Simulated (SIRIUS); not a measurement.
# AlBW (P1) in SIRIUS: notebook

One crystal, AlBW, is run at these levels: PBE; tasks: single point.

All numbers are computed with SIRIUS 7.12.0; they aren't measurements. Logs are shortened: lines on timing, memory, paths and dates and some standing lists are left out, and cuts for length are marked. The log counts tension as positive stress, the text compression.

**1. The cell of the first run**

The typed cell holds 6 atoms: a = 7.135 Å, b = 7.135 Å, c = 3.102 Å, α = 90.00°, β = 90.00°, γ = 154.07°.

**2. Single point, PBE (all atoms moved at random, sigma 0.02 Å a component)**

sirius.json

```json
{
  "control": {
    "processing_unit": "cpu",
    "verbosity": 2,
    "num_bands_to_print": 29,
    "print_forces": true,
    "print_stress": true
  },
  "parameters": {
    "electronic_structure_method": "pseudopotential",
    "xc_functionals": ["XC_GGA_X_PBE", "XC_GGA_C_PBE"],
    "gk_cutoff": 8.8,
    "pw_cutoff": 17.6,
    "ngridk": [9, 9, 9],
    "shiftk": [0, 0, 0],
    "smearing": "fermi_dirac",
    "smearing_width": 0.0018374661,
    "num_bands": 29,
    "num_mag_dims": 0,
    "num_dft_iter": 100,
    "energy_tol": 1e-08,
    "density_tol": 1e-06
  },
  "iterative_solver": {
    "type": "davidson",
    "min_tolerance": 1e-10
  },
  "mixer": {
    "type": "anderson",
    "beta": 0.7,
    "max_history": 8
  },
  "settings": {
    "tol_ne": 1e-10,
    "pseudo_grid_cutoff": 6.5
  },
  "unit_cell": {
    "lattice_vectors": [
      [3.025073580301, -13.139171258217, 0.0],
      [3.025073580301, 13.139171258217, 0.0],
      [0.0, 0.0, 5.861930438589]
    ],
    "atom_coordinate_units": "lattice",
    "atom_types": ["Al", "B", "W"],
    "atom_files": {
      "W": "W.json",
      "Al": "Al.json",
      "B": "B.json"
    },
    "atoms": {
      "Al": [
        [0.69730655, 0.30326303, 0.24143251],
        [0.30022332, 0.70045526, 0.75080495]
      ],
      "B": [
        [0.54295574, 0.46963663, 0.25695196],
        [0.46236735, 0.53640701, 0.75408976]
      ],
      "W": [
        [0.07641173, 0.89569594, 0.76144357],
        [0.92073531, 0.09454213, 0.23527725]
      ]
    }
  }
}
```

Potentials or basis: PseudoDojo 0.4.1 PBE standard (scalar relativistic).

Launch:

```console
> upf_to_json W.upf
> upf_to_json Al.upf
> upf_to_json B.upf
> OMP_NUM_THREADS=4 sirius.scf --input=sirius.json --output=out.json --task=0
```

The program printed:

```text
[info] SIRIUS version : 7.12.0
[info] number of MPI ranks           : 1
[info] MPI grid                      : 1 1
[info] maximum number of OMP threads : 4
[fft] FFT context for density and potential
[fft] =====================================
[fft]   comm size                             : 1
[fft]   plane wave cutoff                     : 17.6
[fft]   grid size                             : 80 80 36   total : 230400
[fft]   grid limits                           : -39 40   -39 40   -17 18
[fft]   number of G-vectors within the cutoff : 21473
[fft]   local number of G-vectors             : 21473
[fft]   number of G-shells                    : 5921
[fft] FFT context for coarse grid
[fft] =====================================
[fft]   comm size                             : 1
[fft]   plane wave cutoff                     : 17.6
[fft]   grid size                             : 80 80 36   total : 230400
[fft]   grid limits                           : -39 40   -39 40   -17 18
[fft]   number of G-vectors within the cutoff : 21473
[fft]   local number of G-vectors             : 21473
[fft]   number of G-shells                    : 5921
[unit cell] lattice vectors
[unit cell]   a1 :       3.0250735803    -13.1391712582      0.0000000000
[unit cell]   a2 :       3.0250735803     13.1391712582      0.0000000000
[unit cell]   a3 :       0.0000000000      0.0000000000      5.8619304386
[unit cell] reciprocal lattice vectors
[unit cell]   b1 :       1.0385177650     -0.2391012791      0.0000000000
[unit cell]   b2 :       1.0385177650      0.2391012791     -0.0000000000
[unit cell]   b3 :      -0.0000000000      0.0000000000      1.0718628228
[unit cell] unit cell volume :       465.98782746 [a.u.^3]
[unit cell] 1/sqrt(omega)    :         0.04632471
[unit cell] MT volume        :         0.00000000 ( 0.00%)
[unit cell] IT volume        :       465.98782746 (100.00%)
[unit cell] number of atom types : 3
[unit cell] type id : 0 symbol : Al mt_radius :  18.750000 num_atoms : 2
[unit cell] type id : 1 symbol :  B mt_radius :  15.330000 num_atoms : 2
[unit cell] type id : 2 symbol :  W mt_radius :  13.950000 num_atoms : 2
[unit cell] total number of atoms : 6
[unit cell] number of symmetry classes : 6
[unit cell] number of PAW atoms : 0
[unit cell] atom id  type id  class id             position                      vector_field
[unit cell] ------------------------------------------------------------------------------------------
[unit cell]      0        0        0      0.69731   0.30326   0.24143      0.00000   0.00000   0.00000
[unit cell]      1        0        1      0.30022   0.70046   0.75080      0.00000   0.00000   0.00000
[unit cell]      2        1        2      0.54296   0.46964   0.25695      0.00000   0.00000   0.00000
[unit cell]      3        1        3      0.46237   0.53641   0.75409      0.00000   0.00000   0.00000
[unit cell]      4        2        4      0.07641   0.89570   0.76144      0.00000   0.00000   0.00000
[unit cell]      5        2        5      0.92074   0.09454   0.23528      0.00000   0.00000   0.00000
[unit cell] atom id         position (Cartesian, a.u.)
[unit cell] ---------------------------------------------
[unit cell]      0       3.026797   -5.177405    1.415261
[unit cell]      1       3.027126    5.258716    4.401166
[unit cell]      2       3.063166   -0.963352    1.506235
[... 418 lines left out ...]
[diagonalize] ik:  362   -2.110717   -2.109457   -0.806197   -0.805709   -0.805299   -0.803947   -0.793936   -0.791116    0.230945    0.254361    0.373178    0.389020    0.398199    0.419587    0.440197    0.454519    0.530701    0.533778    0.539226    0.553146    0.678836    0.692735    0.714878    0.723933    0.725762    0.747655    0.792151    0.799808    0.848851
[diagonalize] ik:  363   -2.110782   -2.109522   -0.806455   -0.805872   -0.803570   -0.802147   -0.794151   -0.791311    0.228817    0.258798    0.362649    0.371747    0.391544    0.431752    0.440089    0.445878    0.527436    0.535544    0.548159    0.556982    0.657025    0.673816    0.719060    0.723881    0.747091    0.753876    0.815728    0.831467    0.840149
[diagonalize] ik:  364   -2.110883   -2.109622   -0.806849   -0.806253   -0.800757   -0.799363   -0.794476   -0.791608    0.222344    0.261545    0.352025    0.357204    0.391020    0.415292    0.446676    0.453521    0.527652    0.529172    0.542226    0.562136    0.672393    0.700108    0.713528    0.720344    0.750754    0.759567    0.776975    0.787402    0.838706
[find] Charges and magnetic moments
[find] --------------------------------------------------------------------------------
[find] total charge          : 40.000000
[find] Energy
[find] --------------------------------------------------------------------------------
[find] valence_eval_sum               :      -7.81704503
[find] <rho|V^{XC}>                   :     -28.20746510
[find] <rho|E^{XC}>                   :     -38.00868763
[find] <mag|B^{XC}>                   :       0.00000000
[find] <rho|V^{H}>                    :      75.33066933
[find] one-electron contribution      :     -54.94024926 (Ha),    -109.88049851 (Ry)
[find] hartree contribution           :      37.66533466
[find] xc contribution                :     -38.00868763
[find] ewald contribution             :    -106.99941159
[find] PAW contribution               :       0.00000000
[find] smearing (-TS)                 :      -0.00037798
[find] SCF correction                 :       0.00000274
[find] Total energy                   :    -162.28301108 (Ha),    -324.56602215 (Ry)
[find] Free energy (E-TS)             :    -162.28338906 (Ha),    -324.56677812 (Ry)
[find] band gap (eV)                  :       0.00000000
[find] Efermi                         :       0.62184806
[find] iteration : 21, RMS (target) : 4.3237e-07 (1.0000e-06) , energy difference (target) : -1.9069e-09 (1.0000e-08)
[find] bands are converged : false
[find] iterative solver converged : false
[find] converged after 22 SCF iterations!
[find] Charges and magnetic moments
[find] --------------------------------------------------------------------------------
[find] total charge          : 40.000000
[find] Energy
[find] --------------------------------------------------------------------------------
[find] valence_eval_sum               :      -7.81704503
[find] <rho|V^{XC}>                   :     -28.20746510
[find] <rho|E^{XC}>                   :     -38.00868763
[find] <mag|B^{XC}>                   :       0.00000000
[find] <rho|V^{H}>                    :      75.33066933
[find] one-electron contribution      :     -54.94024926 (Ha),    -109.88049851 (Ry)
[find] hartree contribution           :      37.66533466
[find] xc contribution                :     -38.00868763
[find] ewald contribution             :    -106.99941159
[find] PAW contribution               :       0.00000000
[find] smearing (-TS)                 :      -0.00037798
[find] SCF correction                 :       0.00000274
[find] Total energy                   :    -162.28301108 (Ha),    -324.56602215 (Ry)
[find] Free energy (E-TS)             :    -162.28338906 (Ha),    -324.56677812 (Ry)
[find] band gap (eV)                  :       0.00000000
[find] Efermi                         :       0.62184806
[ground_state] === stress tensor components [kbar] ===
[ground_state] === stress_kin ===
[ground_state] -19686.924675   -1.271680    2.589748
[ground_state]    -1.271680-19865.952994  -10.712935
[ground_state]     2.589748  -10.712935-19697.202259
[ground_state] === stress_har ===
[ground_state] -14286.603158  -17.685974    1.399546
[ground_state]   -17.685974 5636.763852  -96.700575
[ground_state]     1.399546  -96.700575-15130.873280
[ground_state] === stress_ewald ===
[ground_state] 15114.480828   25.227485   13.138037
[ground_state]    25.22748538219.264567 -164.833893
[ground_state]    13.138037 -164.83389314222.331744
[ground_state] === stress_vloc ===
[ground_state] 33730.351575   -9.102060  -14.593482
[ground_state]    -9.102060-9075.518948  264.856604
[ground_state]   -14.593482  264.85660435484.377003
[ground_state] === stress_xc ===
[ground_state] -6001.429369    0.248033    0.062262
[ground_state]     0.248033-6003.052447   -0.167391
[ground_state]     0.062262   -0.167391-6001.106448
[ground_state] === stress_core ===
[ground_state] 11643.341579   -0.016387   -0.107651
[ground_state]    -0.01638711650.881522   -0.240011
[ground_state]    -0.107651   -0.24001111641.611350
[ground_state] === stress_nonloc ===
[ground_state] -20569.418279   -2.827142    0.479369
[ground_state]    -2.827142-20631.302129    5.038665
[ground_state]     0.479369    5.038665-20568.967017
[ground_state] === stress_us_nl ===
[ground_state] -20569.418279   -2.827142    0.479369
[ground_state]    -2.827142-20631.302129    5.038665
[ground_state]     0.479369    5.038665-20568.967017
[ground_state] === stress_total ===
[ground_state]   -56.201500   -5.427725    2.967830
[ground_state]    -5.427725  -68.916577   -2.759535
[ground_state]     2.967830   -2.759535  -49.828907
[ground_state] ==== total Forces in Ha/bohr =====
[ground_state] atom:    0, force:      -0.0035750     -0.0145443      0.0064534
[ground_state] atom:    1, force:       0.0010014      0.0012819     -0.0037670
[ground_state] atom:    2, force:      -0.0077377      0.0109692      0.0009424
[ground_state] atom:    3, force:       0.0016620     -0.0142365     -0.0085524
[ground_state] atom:    4, force:       0.0147485     -0.0038693     -0.0126446
[ground_state] atom:    5, force:      -0.0060989      0.0204000      0.0175682
[ground_state] ==== ultrasoft contribution from Qij =====
[ground_state] atom:    0, force:       0.0000000      0.0000000      0.0000000
[ground_state] atom:    1, force:       0.0000000      0.0000000      0.0000000
[ground_state] atom:    2, force:       0.0000000      0.0000000      0.0000000
[ground_state] atom:    3, force:       0.0000000      0.0000000      0.0000000
[ground_state] atom:    4, force:       0.0000000      0.0000000      0.0000000
[ground_state] atom:    5, force:       0.0000000      0.0000000      0.0000000
[ground_state] ==== non-local contribution from Beta-projector =====
[ground_state] atom:    0, force:      -0.0081862     -0.0330180      0.0149447
[ground_state] atom:    1, force:       0.0034019      0.0060161     -0.0103595
[ground_state] atom:    2, force:      -0.0179721      0.0437330     -0.0010446
[ground_state] atom:    3, force:       0.0053524     -0.0551804     -0.0152554
[ground_state] atom:    4, force:      -0.0084855     -0.0635169      0.0055434
[ground_state] atom:    5, force:       0.0046533      0.0564179     -0.0067689
[ground_state] ==== contribution from local potential =====
[ground_state] atom:    0, force:       0.0513186      2.1864944     -0.0630592
[ground_state] atom:    1, force:      -0.0262906     -1.8789908      0.0507545
[ground_state] atom:    2, force:       0.1425816      1.2596054     -0.0636770
[ground_state] atom:    3, force:      -0.0115144     -1.3383748      0.1359553
[ground_state] atom:    4, force:      -0.1532625     11.6192008      0.1404505
[ground_state] atom:    5, force:       0.0163765    -11.8067399     -0.1885860
[ground_state] ==== contribution from core density =====
[ground_state] atom:    0, force:       0.0006916      0.0039633     -0.0012086
[ground_state] atom:    1, force:      -0.0003021     -0.0017461      0.0008938
[ground_state] atom:    2, force:       0.0008091     -0.0006657     -0.0000087
[ground_state] atom:    3, force:      -0.0001871      0.0010799      0.0006757
[ground_state] atom:    4, force:       0.0021546      0.0057086     -0.0012700
[ground_state] atom:    5, force:      -0.0011390     -0.0039853      0.0020204
[ground_state] ==== Ewald forces from ions =====
[ground_state] atom:    0, force:      -0.0473991     -2.1719840      0.0557766
[ground_state] atom:    1, force:       0.0241921      1.8760025     -0.0450557
[ground_state] atom:    2, force:      -0.1331563     -1.2917034      0.0656727
[ground_state] atom:    3, force:       0.0080112      1.3782387     -0.1299280
[ground_state] atom:    4, force:       0.1743419    -11.5652606     -0.1573684
[ground_state] atom:    5, force:      -0.0259898     11.7747069      0.2109028
[~DFT_ground_state] local op. applied: 502914
[~DFT_ground_state] evp. work count: 69499
[~DFT_ground_state] number of iterative solver steps: 22545
```

It took 28 min on 4 threads of Intel Xeon Platinum 8259CL at 2.50GHz (Skylake/Cascade Lake), shared host; peak memory 7.2 GiB.

What came out:

```
Free energy            : -4415.9560 eV
Pressure               : 5.8 GPa
Largest force          : 1.419 eV/Å
Band gap on the k mesh : none (metal or under the smearing width)
```

Forces in eV/Å, atoms in the order of the input:
```
Al  -0.184 -0.748  0.332
Al   0.051  0.066 -0.194
B   -0.398  0.564  0.048
B    0.085 -0.732 -0.440
W    0.758 -0.199 -0.650
W   -0.314  1.049  0.903
```

Spin-orbit coupling is left out, which matters for the levels of W.

(Part 1 of 2 ends here.)
